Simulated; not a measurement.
**TiTeW3: one candidate of a structure search**

The task: take a trial cell of TiTeW3 to zero force and stress.

Computed with an electronic-structure code (DFT PBE, scalar-relativistic, plane waves, PAW, unless a step's input says otherwise).

1 further run of the same task is left out (it didn't finish).

## Step 1: The system as given

Symmetry: Pm-3m, No. 221, cubic system. Conventional cell: a = 5.065 Å, b = 5.065 Å, c = 5.065 Å, α = 90.00°, β = 90.00°, γ = 90.00°. Around Ti (site symmetry m-3m) lie 6 W at 2.53 Å. Around Te (site symmetry m-3m) lie 12 W at 3.58 Å. W (site symmetry 4/mmm) is surrounded by 2 Ti at 2.53 Å and 4 Te at 3.58 Å and 8 W at 3.58 Å.

As a file:

```
Ti Te W
1.0
     5.06535    0.00000    0.00000
     0.00000    5.06535    0.00000
     0.00000    0.00000    5.06535
Ti Te W
1 1 3
Direct
  0.50000 0.50000 0.50000
  0.00000 0.00000 0.00000
  0.00000 0.50000 0.50000
  0.50000 0.00000 0.50000
  0.50000 0.50000 0.00000
```

A structure generator made this guess: species swapped into a database cell of Ca3BiP (Pm-3m, No. 221), with W on the Ca sites, Te on the Bi sites and Ti on the P sites. Its size is a rough estimate.

## Step 2: A first look at the guess

The input, input.yaml:

```yaml
crystal:
  lattice:
    - [5.06534519, 0.0, 0.0]
    - [0.0, 5.06534519, 0.0]
    - [0.0, 0.0, 5.06534519]
  atoms:
    - { symbol: Ti, position: [0.5, 0.5, 0.5] }
    - { symbol: Te, position: [0.0, 0.0, 0.0] }
    - { symbol: W, position: [0.0, 0.5, 0.5] }
    - { symbol: W, position: [0.5, 0.0, 0.5] }
    - { symbol: W, position: [0.5, 0.5, 0.0] }
basis:
  ecutwfc: 420
kpoints:
  mp_grid: { grid: [4, 4, 4] }
hamiltonian:
  xc: pbe
scf:
  occupations: { method: gaussian, width: 0.1 }
  lower_state_search: "off"
output:
  forces: true
  stress: true
  eigenvalues: true
```

Started as:

```console
dft run input.yaml --threads 1 --pin off --max-ram 2560MiB --backend cpu --events-out ev --progress --plain --runs-dir out
```

Standard output, cut to the lines that bear on the results:

```text
[...]
SCF converged after 8 iterations
Free energy (F): -40622.490763 eV
[...]
E sigma→0 (E₀):  -40622.459150 eV
Entropy (-TS):   -0.063225 eV (-12.645 meV/atom)
Fermi energy:    11.405603 eV
[...]
--- Forces (eV/Å), atoms counted from 1 ---
  atom   1  Ti     0.00000000     0.00000000     0.00000000
  atom   2  Te     0.00000000    -0.00000000    -0.00000000
  atom   3  W      0.00000000    -0.00000000     0.00000000
  atom   4  W     -0.00000000    -0.00000000     0.00000000
  atom   5  W      0.00000000    -0.00000000     0.00000000
[...]
--- Stress (GPa, compression-positive) ---
      -17.610496       0.000000       0.000000
        0.000000     -17.610496      -0.000000
        0.000000      -0.000000     -17.610496
  P = ⅓ Tr σ = -17.6105 GPa (-176.105 kbar)
--- Band table (eV; the first three rows and the last of 10) ---
[...]
```

Run time: 3.4 s. Hardware: 1 thread of Arm Neoverse V2, shared host; peak memory 0.4 GiB.

Read-out: pressure -17.6 GPa, largest force 0.00 eV/Å, gap on this mesh none (metal). A guess like this is first relaxed loosely on the coarse mesh.

(Continued in part 2 of 3.)
